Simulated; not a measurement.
# C₂H₅ClFNSi: one molecule under many settings

How do the results and run time of C₂H₅ClFNSi respond when the settings are drawn wide?

Method: the settings change from run to run; program: unnamed code, Gaussian basis.

### Step 1. The geometry

The geometry comes from an earlier relaxation with PBE0-D4 in a triple-zeta def2 set; it is a stationary point, not always the lowest conformer.

SMILES `C=C[Si](N)(F)Cl`, 11 atoms, charge 0, spin multiplicity 1.

Atoms are counted from 1 here; the program's logs count them from 0.

Bond lengths: C1–C2 1.331 Å, C1–H7 1.086 Å, C1–H8 1.086 Å, C2–Si3 1.839 Å, C2–H9 1.088 Å, Si3–N4 1.694 Å, Si3–F5 1.592 Å, Si3–Cl6 2.058 Å, N4–H10 1.008 Å, N4–H11 1.007 Å. Angles: C2–C1–H7 122.0°, C2–C1–H8 121.4°, H7–C1–H8 116.5°, C1–C2–Si3 122.0°, C1–C2–H9 119.0°, Si3–C2–H9 119.0°, C2–Si3–N4 111.6°, C2–Si3–F5 112.4°, C2–Si3–Cl6 107.3°, N4–Si3–F5 105.7°, N4–Si3–Cl6 114.8°, F5–Si3–Cl6 105.0°, Si3–N4–H10 119.1°, Si3–N4–H11 120.4°, H10–N4–H11 111.4°.

### Step 2. B2PLYP/cc-pVTZ

Set apart from the defaults: atoms shaken by 0.15 Å.

in.yaml reads:

```yaml
crystal:
  periodic: [false, false, false]
  atoms:
    - {symbol: C, position_ang: [-1.167210, -1.440270, 0.805736]}
    - {symbol: C, position_ang: [-0.875757, -0.019693, 0.398640]}
    - {symbol: Si, position_ang: [0.539870, 0.718444, -0.343257]}
    - {symbol: N, position_ang: [1.528015, -0.301566, -0.641799]}
    - {symbol: F, position_ang: [0.973922, 1.643721, 0.937217]}
    - {symbol: Cl, position_ang: [-0.426964, 2.212606, -1.635429]}
    - {symbol: H, position_ang: [-2.245826, -1.684761, 1.330196]}
    - {symbol: H, position_ang: [-0.215851, -1.808021, 0.620476]}
    - {symbol: H, position_ang: [-1.976022, 0.582532, 0.645966]}
    - {symbol: H, position_ang: [2.691049, 0.081890, -0.542807]}
    - {symbol: H, position_ang: [1.237756, -0.875057, -1.297844]}
basis:
  gaussian: {orbitals: cc-pVTZ}
hamiltonian: {xc: {name: B2PLYP}}
output: {forces: true}
```

Command:

```bash
$ dft run in.yaml --threads 4 --pin off --events-out ev --progress --plain --max-ram 10444MiB
```

Standard output (excerpt; [...] marks lines left out):

```text
Functional definition: B2PLYP
  name "B2PLYP"
  cite "Grimme, J. Chem. Phys. 124, 034108 (2006) doi:10.1063/1.2148954"
  cite "Becke, Phys. Rev. A 38, 3098 (1988) doi:10.1103/PhysRevA.38.3098"
  cite "Lee, Yang & Parr, Phys. Rev. B 37, 785 (1988) doi:10.1103/PhysRevB.37.785"
[...]
1506 factors; integrals over basis functions are off by at most 9.6e-4 eV
[...]
mean field -26743.33234076 eV, -982.7993362411 hartree, gradient 1.6e-6 eV, S^2 0.000000; 0 other end points of the search recorded, 0 dependent functions left out
14 core orbitals not correlated: weight in the atoms' cores, before any rotation towards them, 1.000 or more for the frozen orbitals, at most 0.000 for the correlated occupied ones
reference -26743.33251955 eV, -982.7993428115 hartree; 18, 18 occupied and 226, 226 virtual orbitals, 1506 factors
second order -36.75989203 eV of doubles, -0.00000000 eV of singles
[...]
Total energy: -26753.25769039 eV, -983.1640861126 hartree
Atom 0 at    -1.167210    -1.440270     0.805736 Å, force    -1.610547     6.926405    -0.573542 eV/Å
Atom 1 at    -0.875757    -0.019693     0.398640 Å, force    -8.698693    -4.335452     3.079246 eV/Å
Atom 2 at     0.539870     0.718444    -0.343257 Å, force   -10.252626    12.199216     4.634121 eV/Å
Atom 3 at     1.528015    -0.301566    -0.641799 Å, force    15.311642    -3.389988     0.778726 eV/Å
Atom 4 at     0.973922     1.643721     0.937217 Å, force     0.775429    -0.009854    -1.004125 eV/Å
Atom 5 at    -0.426964     2.212606    -1.635429 Å, force     1.213025    -1.082244     0.394530 eV/Å
Atom 6 at    -2.245826    -1.684761     1.330196 Å, force     3.586130     0.096480    -1.523524 eV/Å
Atom 7 at    -0.215851    -1.808021     0.620476 Å, force     0.936857    -2.988348     0.405320 eV/Å
Atom 8 at    -1.976022     0.582532     0.645966 Å, force     3.600783    -0.978389    -1.050447 eV/Å
Atom 9 at     2.691049     0.081890    -0.542807 Å, force    -4.613004    -2.267854    -0.957064 eV/Å
Atom 10 at     1.237756    -0.875057    -1.297844 Å, force    -0.248995    -4.169971    -4.183242 eV/Å
Dipole moment:     0.481700    -0.678632    -0.191924 e Å
```

Run time: 18 s. Hardware: 4 threads of Arm Neoverse V2, shared host; peak memory 0.86 GiB.

Largest force 16.596 eV/Å, dipole 4.10 D.

### Step 3. r2SCAN/def2-SVP

Options: atoms shaken by 0.03 Å.

in.yaml reads:

```yaml
crystal:
  periodic: [false, false, false]
  atoms:
    - {symbol: C, position_ang: [-1.076891, -1.222260, 0.716576]}
    - {symbol: C, position_ang: [-1.189934, 0.053248, 0.405537]}
    - {symbol: Si, position_ang: [0.381278, 0.940538, -0.102305]}
    - {symbol: N, position_ang: [1.629968, -0.175404, -0.577683]}
    - {symbol: F, position_ang: [0.997748, 1.839084, 0.959316]}
    - {symbol: Cl, position_ang: [-0.185273, 2.240891, -1.615327]}
    - {symbol: H, position_ang: [-2.040874, -1.810515, 1.076313]}
    - {symbol: H, position_ang: [-0.232475, -1.814614, 0.730441]}
    - {symbol: H, position_ang: [-2.102229, 0.539478, 0.426015]}
    - {symbol: H, position_ang: [2.518430, 0.133519, -0.584874]}
    - {symbol: H, position_ang: [1.441562, -0.814519, -1.351942]}
basis:
  gaussian: {orbitals: def2-SVP}
hamiltonian: {xc: {name: r2SCAN}}
output: {forces: true}
```

Launched as before.

Standard output (excerpt; [...] marks lines left out):

```text
Functional definition: r2SCAN
  name "r2SCAN"
  cite "Furness, Kaplan, Ning, Perdew & Sun, J. Phys. Chem. Lett. 11, 8208 (2020) doi:10.1021/acs.jpclett.0c02405"
  cite "Furness, Kaplan, Ning, Perdew & Sun, J. Phys. Chem. Lett. 11, 9248 (2020) doi:10.1021/acs.jpclett.0c03077"
  parent r2scan
[...]
1317 factors; their error is unknown
[...]
mean field -26749.53345582 eV, -983.0272230162 hartree, gradient 1.3e-5 eV, S^2 0.000000; 0 other end points of the search recorded, 0 dependent functions left out
[...]
reference -26749.53346510 eV, -983.0272233574 hartree; 32, 32 occupied and 85, 85 virtual orbitals, 1317 factors
Total energy: -26749.53346510 eV, -983.0272233574 hartree
Atom 0 at    -1.076891    -1.222260     0.716576 Å, force    -4.771985    -1.347471     1.401832 eV/Å
Atom 1 at    -1.189934     0.053248     0.405537 Å, force     3.398484     0.240997    -0.541661 eV/Å
Atom 2 at     0.381278     0.940538    -0.102305 Å, force    -1.603539    -3.047669    -3.363100 eV/Å
Atom 3 at     1.629968    -0.175404    -0.577683 Å, force    -4.908271    -1.114971     0.140992 eV/Å
Atom 4 at     0.997748     1.839084     0.959316 Å, force     1.734407     2.476545     3.191757 eV/Å
Atom 5 at    -0.185273     2.240891    -1.615327 Å, force    -0.048639     0.176839    -0.222828 eV/Å
Atom 6 at    -2.040874    -1.810515     1.076313 Å, force     1.748508     1.018079    -0.760684 eV/Å
Atom 7 at    -0.232475    -1.814614     0.730441 Å, force     2.450677    -1.138236    -0.117385 eV/Å
Atom 8 at    -2.102229     0.539478     0.426015 Å, force    -2.253136     1.171895     0.102485 eV/Å
Atom 9 at     2.518430     0.133519    -0.584874 Å, force     4.163462     1.393278    -0.055451 eV/Å
Atom 10 at     1.441562    -0.814519    -1.351942 Å, force     0.090033     0.170713     0.224044 eV/Å
Dipole moment:     0.095708    -0.490801    -0.032861 e Å
```

Run time: 2.5 s. Hardware: 4 threads of Arm Neoverse V2, shared host.

Largest force 5.153 eV/Å, dipole 2.41 D.

### Step 4. PBE0-DH/def2-TZVP

Options: multiplicity 3, coordinates scaled by 1.12, finite nuclei.

in.yaml reads:

```yaml
crystal:
  periodic: [false, false, false]
  atoms:
    - {symbol: C, position_ang: [-1.269755, -1.399569, 0.828853]}
    - {symbol: C, position_ang: [-1.297958, 0.037742, 0.435198]}
    - {symbol: Si, position_ang: [0.396597, 1.033706, -0.180337]}
    - {symbol: N, position_ang: [1.779178, -0.171893, -0.665987]}
    - {symbol: F, position_ang: [1.084033, 2.063460, 1.102248]}
    - {symbol: Cl, position_ang: [-0.236164, 2.497112, -1.844430]}
    - {symbol: H, position_ang: [-2.271703, -1.991468, 1.183844]}
    - {symbol: H, position_ang: [-0.236130, -2.040576, 0.814629]}
    - {symbol: H, position_ang: [-2.357506, 0.638076, 0.465067]}
    - {symbol: H, position_ang: [2.853091, 0.169362, -0.601394]}
    - {symbol: H, position_ang: [1.629675, -0.899682, -1.514618]}
basis:
  gaussian: {orbitals: def2-TZVP, nuclear_model: gaussian}
magnetization: {spin_polarized: true, initial_magnetization: 2}
hamiltonian: {xc: {name: PBE0-DH}}
output: {forces: true}
```

Same command.

Standard output (excerpt; [...] marks lines left out):

```text
Functional definition: PBE0-DH
  name "PBE0-DH"
  cite "Brémond & Adamo, J. Chem. Phys. 135, 024106 (2011) doi:10.1063/1.3604569"
  cite "Perdew, Burke & Ernzerhof, Phys. Rev. Lett. 77, 3865 (1996) doi:10.1103/PhysRevLett.77.3865"
[...]
1502 factors; integrals over basis functions are off by at most 8.5e-4 eV
[...]
mean field -26743.46288893 eV, -982.8041337981 hartree, gradient 8.8e-6 eV, S^2 2.016004; 0 other end points of the search recorded, 0 dependent functions left out
14 core orbitals not correlated: weight in the atoms' cores, before any rotation towards them, 1.000 or more for the frozen orbitals, at most 0.000 for the correlated occupied ones
reference -26743.46291191 eV, -982.8041346423 hartree; 19, 17 occupied and 195, 197 virtual orbitals, 1502 factors
second order -34.92360325 eV of doubles, -0.00000000 eV of singles
[...]
Atom 1 at    -1.297958     0.037742     0.435198 Å, force    -0.094591     4.069702    -1.169188 eV/Å
Atom 2 at     0.396597     1.033706    -0.180337 Å, force     1.027839     0.139625     0.733188 eV/Å
Atom 3 at     1.779178    -0.171893    -0.665987 Å, force     0.222142     0.867467    -1.087117 eV/Å
Atom 4 at     1.084033     2.063460     1.102248 Å, force    -1.653812    -2.594800    -3.276865 eV/Å
Atom 5 at    -0.236164     2.497112    -1.844430 Å, force     0.836505    -1.856961     2.221824 eV/Å
Atom 6 at    -2.271703    -1.991468     1.183844 Å, force     2.841734     1.798699    -1.034176 eV/Å
Atom 7 at    -0.236130    -2.040576     0.814629 Å, force    -2.953430     1.919397     0.040099 eV/Å
Atom 8 at    -2.357506     0.638076     0.465067 Å, force     3.078350    -1.588811    -0.147651 eV/Å
Atom 9 at     2.853091     0.169362    -0.601394 Å, force    -3.881671    -0.982662    -0.377046 eV/Å
Atom 10 at     1.629675    -0.899682    -1.514618 Å, force     0.433530     2.823368     2.841565 eV/Å
Dipole moment:    -0.029705    -0.705772    -0.083792 e Å
```

Run time: 25 s. Hardware: 4 threads of Arm Neoverse V2, shared host; peak memory 1.2 GiB.

Largest force 4.766 eV/Å, dipole 3.42 D, ⟨S²⟩ 2.016.

### Step 5. wB97X/def2-TZVPP

Set apart from the defaults: multiplicity 3, restricted open-shell orbitals.

in.yaml reads:

```yaml
crystal:
  periodic: [false, false, false]
  atoms:
    - {symbol: C, position_ang: [-1.133710, -1.249615, 0.740047]}
    - {symbol: C, position_ang: [-1.158891, 0.033698, 0.388570]}
    - {symbol: Si, position_ang: [0.354104, 0.922952, -0.161016]}
    - {symbol: N, position_ang: [1.588552, -0.153476, -0.594631]}
    - {symbol: F, position_ang: [0.967887, 1.842375, 0.984150]}
    - {symbol: Cl, position_ang: [-0.210861, 2.229564, -1.646813]}
    - {symbol: H, position_ang: [-2.028306, -1.778097, 1.057003]}
    - {symbol: H, position_ang: [-0.210831, -1.821943, 0.727347]}
    - {symbol: H, position_ang: [-2.104916, 0.569711, 0.415238]}
    - {symbol: H, position_ang: [2.547403, 0.151216, -0.536959]}
    - {symbol: H, position_ang: [1.455067, -0.803287, -1.352337]}
basis:
  gaussian: {orbitals: def2-TZVPP}
magnetization: {spin_polarized: false, initial_magnetization: 2}
hamiltonian: {xc: {name: wB97X}}
output: {forces: true}
```

Same command.

Standard output (excerpt; [...] marks lines left out):

```text
Functional definition: wB97X
  name "wB97X"
  cite "Chai & Head-Gordon, J. Chem. Phys. 128, 084106 (2008) doi:10.1063/1.2834918"
  cite "Becke, J. Chem. Phys. 107, 8554 (1997) doi:10.1063/1.475007"
[...]
  # The coefficients of nought are those of the uniform gas.
[...]
      + exact_x_lr(omega)
[...]
      + integral(e_c_pw_opposite_spin*poly(b97_u_opposite, 1, cos1, cos2, cos3, cos4))
1567 factors; their error is unknown
331 factors; integrals over basis functions are off by at most 2.4e-5 eV
[...]
mean field -26763.96844711 eV, -983.5576991618 hartree, gradient 2.4e-5 eV, S^2 2.000000; 1 other end points of the search recorded, 0 dependent functions left out
[...]
reference -26763.96841654 eV, -983.5576980385 hartree; 33, 31 occupied and 245, 247 virtual orbitals, 1567 factors
Total energy: -26763.96841654 eV, -983.5576980385 hartree
[...]
Atom 1 at    -1.158891     0.033698     0.388570 Å, force     0.398671     9.277730    -2.783527 eV/Å
Atom 2 at     0.354104     0.922952    -0.161016 Å, force    -0.692191     0.089423    -0.035854 eV/Å
Atom 3 at     1.588552    -0.153476    -0.594631 Å, force     0.036859    -0.013900    -0.044274 eV/Å
Atom 4 at     0.967887     1.842375     0.984150 Å, force     0.195412     0.142483     0.116257 eV/Å
Atom 5 at    -0.210861     2.229564    -1.646813 Å, force     0.037109     0.060991     0.009903 eV/Å
Atom 6 at    -2.028306    -1.778097     1.057003 Å, force     0.212650    -0.006943    -0.028879 eV/Å
Atom 7 at    -0.210831    -1.821943     0.727347 Å, force    -0.189495    -0.003413     0.069056 eV/Å
Atom 8 at    -2.104916     0.569711     0.415238 Å, force     0.178529     0.053227    -0.061861 eV/Å
Atom 9 at     2.547403     0.151216    -0.536959 Å, force    -0.061081    -0.047274    -0.001295 eV/Å
Atom 10 at     1.455067    -0.803287    -1.352337 Å, force     0.035579     0.014696     0.044164 eV/Å
Dipole moment:     0.019916    -0.514306    -0.098365 e Å
```

Run time: 24 s. Hardware: 4 threads of Arm Neoverse V2, shared host; peak memory 1.5 GiB.

Largest force 9.946 eV/Å, dipole 2.52 D.

[end of part 1 of 2]
